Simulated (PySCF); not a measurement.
# Bi(49+), Po(50+): ionisation energies with spin-orbit coupling

Each state of these ions is computed at each level; their differences give the ionisation energy. How far do the methods differ?

Method: two-component X2C-1e, generalised determinants. Code: PySCF 2.14.0.

## Step 1: What is computed

- Elements: bismuth (Z = 83), polonium (Z = 84)
- Basis: one for each species, given in its step
- Hamiltonian: two-component X2C-1e, Gaussian nucleus, no Breit or QED terms; spin-orbit coupling, run by run: off; screened by Boettger's factors
- Core shells frozen in the correlated runs: [Ne] (for Bi(49+))
- State 1: Bi(49+): [Ar] 3d10 4s2 4p4; 4p1/2 filled at m_j = -1/2, +1/2; 4p3/2 filled at m_j = +1/2, +3/2
- State 2: Po(50+): [Ar] 3d10 4s2 4p4; 4p1/2 filled at m_j = -1/2, +1/2; 4p3/2 filled at m_j = +1/2, +3/2
- Needed too, but not shown: Bi(50+) [Ar] 3d10 4s2 4p3 (4S), Po(51+) [Ar] 3d10 4s2 4p3 (4S)
- Methods: GHF, GMP2

Outer shells as boxes (Hund's rule):

Bi49+ [Ar] 3d10 4s2 4p4
```
[Ar] core
3d [↑↓][↑↓][↑↓][↑↓][↑↓]
4s [↑↓]
4p [↑↓][↑ ][↑ ]
```

Po50+ [Ar] 3d10 4s2 4p4
```
[Ar] core
3d [↑↓][↑↓][↑↓][↑↓][↑↓]
4s [↑↓]
4p [↑↓][↑ ][↑ ]
```

All steps ran in one process of a driver on top of PySCF, which takes the settings above as its task.

The driver's launch:

```sh
$ OMP_NUM_THREADS=1 python sorun2.py TASK.json OUT
```

The integrals over 126 functions and the set-up took 0.78 s of CPU time.

## Step 2: Bi(49+), method by method

Basis: an even-tempered Gaussian basis (16 s from 7.1 bohr⁻², ratio 2.8; 14 p from 9.3 bohr⁻², ratio 2.8; 8 d from 16 bohr⁻², ratio 2.8; 4 f from 41 bohr⁻², ratio 3).

**GHF (spin-free)**

Standard output:

```text
cycle= 1 E= -19769.9693007822  delta_E= -1.98e+04  |FDS-SDF|= 0.0785
cycle= 2 E= -19769.9748306893  delta_E= -0.00553  |FDS-SDF|= 0.00867
cycle= 3 E= -19769.9748798704  delta_E= -4.92e-05  |FDS-SDF|= 0.000806
cycle= 4 E= -19769.9748808269  delta_E= -9.57e-07  |FDS-SDF|= 4.12e-05
cycle= 5 E= -19769.9748808436  delta_E= -1.67e-08  |FDS-SDF|= 1.96e-06
```

Time after the integrals: 7.7 s (1 thread of Neoverse-V1, shared host).

Occupied spinors (without spin-orbit coupling the j labels only name the start):

| spinor shell | electrons | mean energy (eV) | weight of the nominal j | rms radius (bohr) |
| --- | --- | --- | --- | --- |
| 1s1/2 | 2 | -93655.5 | 1.000 | 0.0178 |
| 2s1/2 | 2 | -19101.2 | 1.000 | 0.0717 |
| 2p3/2 | 4 | -16736.5 | 0.833 | 0.0664 |
| 2p1/2 | 2 | -16737.9 | 0.667 | 0.0664 |
| 3s1/2 | 2 | -6524.2 | 1.000 | 0.181 |
| 3p3/2 | 4 | -5831.5 | 0.833 | 0.184 |
| 3p1/2 | 2 | -5833.1 | 0.667 | 0.183 |
| 3d5/2 | 6 | -5149.1 | 0.800 | 0.166 |
| 3d3/2 | 4 | -5149.2 | 0.700 | 0.166 |
| 4s1/2 | 2 | -3058.7 | 1.000 | 0.379 |
| 4p3/2 | 2 | -2820.3 | 0.833 | 0.385 |
| 4p1/2 | 2 | -2812.0 | 0.667 | 0.385 |

M_J = 2, ⟨J²⟩ = 6.001, ⟨L²⟩ = 2.000, ⟨S²⟩ = 2.000.

**GMP2 (spin-free)**

This step left no log, only its results.

It took 6.6 s on 1 thread of Neoverse-V1, shared host, the integrals not counted.

With 24 electrons correlated and 78 very high virtual spinors dropped, the MP2 correlation energy is -1.01343 hartree. Largest pairs: 3d3/2-3d5/2 -0.1834, 3d5/2-3d5/2 -0.1316, 3d5/2-3p3/2 -0.0591, 3d3/2-3d3/2 -0.0567, 4p1/2-4p3/2 -0.0472.

**GHF (screened spin-orbit)**

Standard output:

```text
cycle= 1 E= -19814.9952666945  delta_E= -1.98e+04  |FDS-SDF|= 0.555
cycle= 2 E= -19815.0246989304  delta_E= -0.0294  |FDS-SDF|= 0.0114
cycle= 3 E= -19815.0249819128  delta_E= -0.000283  |FDS-SDF|= 0.00104
cycle= 4 E= -19815.0249945059  delta_E= -1.26e-05  |FDS-SDF|= 0.000232
cycle= 5 E= -19815.0249954569  delta_E= -9.51e-07  |FDS-SDF|= 2.6e-05
cycle= 6 E= -19815.0249954690  delta_E= -1.21e-08  |FDS-SDF|= 1.44e-06
```

Time after the integrals: 17 s (1 thread of Neoverse-V1, shared host).

The outer occupied spinors:

| spinor shell | electrons | mean energy (eV) | weight of the nominal j | rms radius (bohr) |
| --- | --- | --- | --- | --- |
| 3s1/2 | 2 | -6517.1 | 1.000 | 0.181 |
| 3p1/2 | 2 | -6226.8 | 1.000 | 0.172 |
| 3p3/2 | 4 | -5673.5 | 1.000 | 0.188 |
| 3d3/2 | 4 | -5215.0 | 1.000 | 0.163 |
| 3d5/2 | 6 | -5097.5 | 1.000 | 0.168 |
| 4s1/2 | 2 | -3056.2 | 1.000 | 0.380 |
| 4p1/2 | 2 | -2938.5 | 0.999 | 0.370 |
| 4p3/2 | 2 | -2765.6 | 1.000 | 0.390 |

M_J = 2, ⟨J²⟩ = 6.002, ⟨L²⟩ = 3.355, ⟨S²⟩ = 1.472.

**GMP2 (screened spin-orbit)**

The driver printed no log here.

Time after the integrals: 4.9 s (1 thread of Neoverse-V1, shared host).

With 24 electrons correlated and 78 very high virtual spinors dropped, the MP2 correlation energy is -1.01076 hartree. Largest pairs: 3d3/2-3d5/2 -0.1841, 3d5/2-3d5/2 -0.1309, 3d5/2-3p3/2 -0.0592, 3d3/2-3d3/2 -0.0563, 4p1/2-4p3/2 -0.0456.

## Step 3: Po(50+)

Basis: an even-tempered Gaussian basis (16 s from 7.4 bohr⁻², ratio 2.8; 14 p from 9.6 bohr⁻², ratio 2.8; 8 d from 17 bohr⁻², ratio 2.8; 4 f from 43 bohr⁻², ratio 3).

**GHF (spin-free)**

Standard output:

```text
cycle= 1 E= -20334.2479910688  delta_E= -2.03e+04  |FDS-SDF|= 0.0812
cycle= 2 E= -20334.2535444518  delta_E= -0.00555  |FDS-SDF|= 0.00888
cycle= 3 E= -20334.2535917724  delta_E= -4.73e-05  |FDS-SDF|= 0.000795
cycle= 4 E= -20334.2535926449  delta_E= -8.72e-07  |FDS-SDF|= 3.84e-05
cycle= 5 E= -20334.2535926589  delta_E= -1.4e-08  |FDS-SDF|= 1.89e-06
```

Time after the integrals: 7.8 s (1 thread of Neoverse-V1, shared host).

Occupied spinors (without spin-orbit coupling the j labels only name the start):

| spinor shell | electrons | mean energy (eV) | weight of the nominal j | rms radius (bohr) |
| --- | --- | --- | --- | --- |
| 1s1/2 | 2 | -96334.1 | 1.000 | 0.0175 |
| 2s1/2 | 2 | -19729.0 | 1.000 | 0.0705 |
| 2p3/2 | 4 | -17246.8 | 0.833 | 0.0655 |
| 2p1/2 | 2 | -17248.3 | 0.667 | 0.0655 |
| 3s1/2 | 2 | -6757.9 | 1.000 | 0.178 |
| 3p3/2 | 4 | -6033.4 | 0.833 | 0.181 |
| 3p1/2 | 2 | -6035.1 | 0.667 | 0.181 |
| 3d5/2 | 6 | -5330.5 | 0.800 | 0.163 |
| 3d3/2 | 4 | -5330.6 | 0.700 | 0.163 |
| 4s1/2 | 2 | -3174.5 | 1.000 | 0.373 |
| 4p3/2 | 2 | -2924.7 | 0.833 | 0.378 |
| 4p1/2 | 2 | -2916.2 | 0.667 | 0.378 |

M_J = 2, ⟨J²⟩ = 6.001, ⟨L²⟩ = 2.000, ⟨S²⟩ = 2.000.

**GMP2 (spin-free)**

The driver printed no log here.

Time after the integrals: 6.6 s (1 thread of Neoverse-V1, shared host).

With 24 electrons correlated and 78 very high virtual spinors dropped, the MP2 correlation energy is -1.01047 hartree. Largest pairs: 3d3/2-3d5/2 -0.1834, 3d5/2-3d5/2 -0.1316, 3d5/2-3p3/2 -0.0591, 3d3/2-3d3/2 -0.0567, 4p1/2-4p3/2 -0.0459.

**GHF (screened spin-orbit)**

Standard output:

```text
cycle= 1 E= -20383.0390520874  delta_E= -2.04e+04  |FDS-SDF|= 0.581
cycle= 2 E= -20383.0695151513  delta_E= -0.0305  |FDS-SDF|= 0.0118
cycle= 3 E= -20383.0697765533  delta_E= -0.000261  |FDS-SDF|= 0.00103
cycle= 4 E= -20383.0697871893  delta_E= -1.06e-05  |FDS-SDF|= 0.00022
cycle= 5 E= -20383.0697879894  delta_E= -8e-07  |FDS-SDF|= 2.39e-05
cycle= 6 E= -20383.0697879990  delta_E= -9.61e-09  |FDS-SDF|= 1.26e-06
```

It took 17 s on 1 thread of Neoverse-V1, shared host, the integrals not counted.

The outer occupied spinors:

| spinor shell | electrons | mean energy (eV) | weight of the nominal j | rms radius (bohr) |
| --- | --- | --- | --- | --- |
| 3s1/2 | 2 | -6750.3 | 1.000 | 0.178 |
| 3p1/2 | 2 | -6454.1 | 1.000 | 0.169 |
| 3p3/2 | 4 | -5866.4 | 1.000 | 0.186 |
| 3d3/2 | 4 | -5400.3 | 1.000 | 0.161 |
| 3d5/2 | 6 | -5275.9 | 1.000 | 0.165 |
| 4s1/2 | 2 | -3171.8 | 1.000 | 0.373 |
| 4p1/2 | 2 | -3051.4 | 1.000 | 0.363 |
| 4p3/2 | 2 | -2866.7 | 1.000 | 0.384 |

M_J = 2, ⟨J²⟩ = 6.002, ⟨L²⟩ = 3.365, ⟨S²⟩ = 1.476.

**GMP2 (screened spin-orbit)**

No log was kept for this step.

It took 5 s on 1 thread of Neoverse-V1, shared host, the integrals not counted.

With 24 electrons correlated and 78 very high virtual spinors dropped, the MP2 correlation energy is -1.00848 hartree. Largest pairs: 3d3/2-3d5/2 -0.1841, 3d5/2-3d5/2 -0.1310, 3d5/2-3p3/2 -0.0592, 3d3/2-3d3/2 -0.0564, 4p1/2-4p3/2 -0.0444.

## Step 4: The energy differences

Ionisation energy: Bi(49+) [Ar] 3d10 4s2 4p4 [4p1/2^2 4p3/2^2, M_J = 2] → Bi(50+) [Ar] 3d10 4s2 4p3 [4p1/2^2 4p3/2^1, M_J = 3/2].

| method | value (eV) | less the reference (eV) |
| --- | --- | --- |
| GHF (spin-free) | 2805.4 | +34.4 |
| GMP2 (spin-free) | 2806.9 | +35.9 |
| GHF (screened spin-orbit) | 2765.1 | -5.9 |
| GMP2 (screened spin-orbit) | 2766.0 | -5.0 |

Reference: 2771 ± 4 eV (theoretical estimate listed by NIST; NIST Atomic Spectra Database, ionization energies). For this ion Breit and QED terms and the two-electron picture change, all absent here, are large against electron correlation. The spin-free rows have the spin-orbit operator switched off.

Ionisation energy: Po(50+) [Ar] 3d10 4s2 4p4 [4p1/2^2 4p3/2^2, M_J = 2] → Po(51+) [Ar] 3d10 4s2 4p3 [4p1/2^2 4p3/2^1, M_J = 3/2].

| method | value (eV) | less the reference (eV) |
| --- | --- | --- |
| GHF (spin-free) | 2909.5 | +36.5 |
| GMP2 (spin-free) | 2911.0 | +38.0 |
| GHF (screened spin-orbit) | 2866.2 | -6.8 |
| GMP2 (screened spin-orbit) | 2867.1 | -5.9 |

Reference: 2873 ± 4 eV (theoretical estimate listed by NIST; NIST Atomic Spectra Database, ionization energies). For this ion Breit and QED terms and the two-electron picture change, all absent here, are large against electron correlation. The spin-free rows have the spin-orbit operator switched off.

The differences also use runs on Bi(50+) [Ar] 3d10 4s2 4p3 (4S), Po(51+) [Ar] 3d10 4s2 4p3 (4S), which are not shown here.

## Step 5: What came out

| quantity | value |
| --- | --- |
| ionisation energy, Bi(49+) | GHF (spin-free) 2805.4, GMP2 (screened spin-orbit) 2766.0 eV; reference 2771 ± 4 |
| ionisation energy, Po(50+) | GHF (spin-free) 2909.5, GMP2 (screened spin-orbit) 2867.1 eV; reference 2873 ± 4 |

For the first difference the methods span 41.797 eV, from GHF (screened spin-orbit) (2765.1) to GMP2 (spin-free) (2806.9). The reference is uncertain or not like for like (spin-orbit coupling or other relativistic terms), so no ranking of close methods is drawn. Spin-orbit coupling moves the first difference by -40.856 eV at GMP2. The basis is finite, and no extrapolation was made.
